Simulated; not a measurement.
# The cluster Cu₃F₄ (doublet): inputs that go wrong

Aim: try 2 inputs for the cluster Cu₃F₄ (doublet) as typed, read how each ends, and find what has to change.

Program: an electronic-structure code, Gaussian basis. Level of theory: the settings change from run to run. These are calculated values, not measurements.

5 further runs of the same task are left out: 3 that didn't finish, 2 set aside as unsound or not needed. Runs told in other sessions of the task aren't counted.

**1. The molecule**

The geometry comes from an earlier relaxation with r2SCAN-D4/def2-SVP; it is a stationary point, not always the lowest conformer.

7 atoms, charge 0, spin multiplicity 2.

Atoms are counted from 1 here; the program's logs count them from 0.

Bond lengths: Cu1–F6 1.889 Å, Cu1–F7 1.889 Å, Cu2–F4 1.909 Å, Cu2–F5 2.027 Å, Cu2–F7 1.923 Å, Cu3–F4 1.909 Å, Cu3–F5 2.027 Å, Cu3–F6 1.922 Å. Angles: F6–Cu1–F7 156.1°, F4–Cu2–F5 88.6°, F4–Cu2–F7 148.3°, F5–Cu2–F7 91.7°, F4–Cu3–F5 88.6°, F4–Cu3–F6 148.4°, F5–Cu3–F6 91.6°, Cu2–F4–Cu3 81.3°, Cu2–F5–Cu3 75.7°, Cu1–F6–Cu3 82.9°, Cu1–F7–Cu2 82.9°.

**2. Input 1**

Input file in.yaml:

```yaml
crystal:
  periodic: [false, false, false]
  atoms:
    - {symbol: Cu, position_ang: [-0.735445, -0.229584, -1.475059]}
    - {symbol: Cu, position_ang: [1.048415, -0.916729, 0.308746]}
    - {symbol: Cu, position_ang: [-0.340985, 0.803838, 0.721955]}
    - {symbol: F, position_ang: [0.439917, -0.456949, 2.038634]}
    - {symbol: F, position_ang: [0.942583, 1.018845, -0.270841]}
    - {symbol: F, position_ang: [-1.578313, 1.325398, -0.218290]}
    - {symbol: F, position_ang: [0.476168, -1.577154, -1.431598]}
basis:
  gaussian: {orbitals: aug-cc-pVDZ, fitting: {mean_field: cc-pVTZ-jkfit}}
magnetization: {spin_polarized: true, initial_magnetization: 1}
hamiltonian: {xc: {name: wB97M-V}}
scf: {omitted_lower_state_checks: [starts]}
output: {forces: true}
```

The run is started by

```console
$ dft run in.yaml --threads 4 --pin off --events-out ev --progress --plain --max-ram 4787MiB
```

What it wrote:

```text
Functional definition: wB97M-V
  name "wB97M-V"
  cite "Mardirossian & Head-Gordon, J. Chem. Phys. 144, 214110 (2016) doi:10.1063/1.4952647"
  cite "Becke, J. Chem. Phys. 107, 8554 (1997) doi:10.1063/1.475007"
  cite "Vydrov & Van Voorhis, J. Chem. Phys. 133, 244103 (2010) doi:10.1063/1.3521275"
  # Of w^i u^j: cxij and so on, Table III.
  parameter omega = 0.3/bohr
  parameter cx = 0.15
  parameter cx01 = 1.007
  parameter cx10 = 0.259
  parameter css00 = 0.443
  parameter css04 = -1.437
  parameter css10 = -4.535
  parameter css20 = -3.390
  parameter css43 = 4.278
  parameter cos00 = 1.000
  parameter cos10 = 1.358
  parameter cos20 = 2.924
  parameter cos21 = -8.812
  parameter cos60 = -1.390
  parameter cos61 = 9.142
  parameter b = 6.0
  parameter c = 0.01
  gx(w, u) = 1 - cx + cx01*u + cx10*w
  gss(w, u) = css00 + css04*u^4 + css10*w + css20*w^2 + css43*w^4*u^3
  gos(w, u) = cos00 + cos10*w + (cos20 + cos21*u)*w^2 + (cos60 + cos61*u)*w^6
  exchange = spin_sum(e_x_unif_sr(omega)*gx(b97_w, b97_u_x)) + cx*exact_x_sr(omega) + exact_x_lr(omega)
  correlation = spin_sum(e_c_pw_mod_same_spin*gss(b97_w, b97_u_same))
      + integral(e_c_pw_mod_opposite_spin*gos(b97_w_opposite, b97_u_opposite)) + vv10(b, c)
these checks for a lower state are left out or cut short: starts
Error: <dir> the basis set cc-pVTZ-JKFIT has no functions for Cu
```

It took 0.1 s on 4 threads of Arm Neoverse V2, shared host.

Diagnosis: Refused before any calculation. The fitting set named has no entry for an element of this molecule. Cure: leave the fitting key out, or name a set that covers all elements and suits the basis. Its coordinates are also moved off the relaxed structure.

**3. Input 2**

Input file in.yaml:

```yaml
crystal:
  periodic: [false, false, false]
  atoms:
    - {symbol: Cu, position_ang: [-1.714867, -0.188400, -2.791705]}
    - {symbol: Cu, position_ang: [2.185310, -2.195008, 0.609875]}
    - {symbol: Cu, position_ang: [-1.012817, 1.914555, 2.296127]}
    - {symbol: F, position_ang: [1.189440, -0.913998, 4.484268]}
    - {symbol: F, position_ang: [2.335372, 2.080765, -0.645427]}
    - {symbol: F, position_ang: [-3.864204, 2.705449, -0.724867]}
    - {symbol: F, position_ang: [0.881790, -3.403363, -3.228249]}
basis:
  gaussian: {orbitals: def2-mTZVP}
magnetization: {spin_polarized: true, initial_magnetization: 1}
hamiltonian: {xc: {name: r2SCANh}, dispersion: d4}
scf: {omitted_lower_state_checks: [starts]}
```

Launched as before.

What it wrote:

```text
Functional definition: r2SCANh
  name "r2SCANh"
  cite "Bursch, Neugebauer, Ehlert & Grimme, J. Chem. Phys. 156, 134105 (2022) doi:10.1063/5.0086040"
  cite "Furness, Kaplan, Ning, Perdew & Sun, J. Phys. Chem. Lett. 11, 8208 (2020) doi:10.1021/acs.jpclett.0c02405"
  cite "Furness, Kaplan, Ning, Perdew & Sun, J. Phys. Chem. Lett. 11, 9248 (2020) doi:10.1021/acs.jpclett.0c03077"
  parent r2scan
  parameter a = 0.1
  parameter k0 = 0.174
  parameter k1 = 0.065
  parameter a1 = 4.9479
  exchange = (1 - a)*r2scan_x(k0 = k0, k1 = k1, a1 = a1) + a*exact_x
  correlation = r2scan_c
these checks for a lower state are left out or cut short: starts
1687 factors; integrals over basis functions are off by at most 9.9e-4 eV
mean field evaluation 1: about -144740.8385 eV, gradient 9.0e1 eV
mean field evaluation 2: about -143337.8755 eV, gradient 2.5e2 eV
mean field evaluation 4: about -144420.1060 eV, gradient 2.5e2 eV
mean field evaluation 8: about -144771.5479 eV, gradient 1.1e1 eV
mean field evaluation 16: about -144772.7733 eV, gradient 1.8e-1 eV
mean field evaluation 32: about -144771.9420 eV, gradient 1.1e1 eV
Error: SIGTERM received: run cancelled behind 48 evaluations of the mean field
```

It took 93 s on 4 threads of Arm Neoverse V2, shared host.

Diagnosis: The run hit its time limit. The geometry is stretched to more than twice its size. The shortest distance is 4.16 Å (Cu1–F6), against 1.89 Å in the relaxed molecule. Fix: use the relaxed coordinates.

**4. Summary**

```
input                level    ended                                                               cause   time
    1  wB97M-V/aug-cc-pVDZ  refused  the fitting set named has no entry for an element of this molecule  0.1 s
    2   r2SCANh/def2-mTZVP  timeout               the geometry is stretched to more than twice its size   93 s
```

1 refused, 1 timeout. A refusal costs next to no computing time.
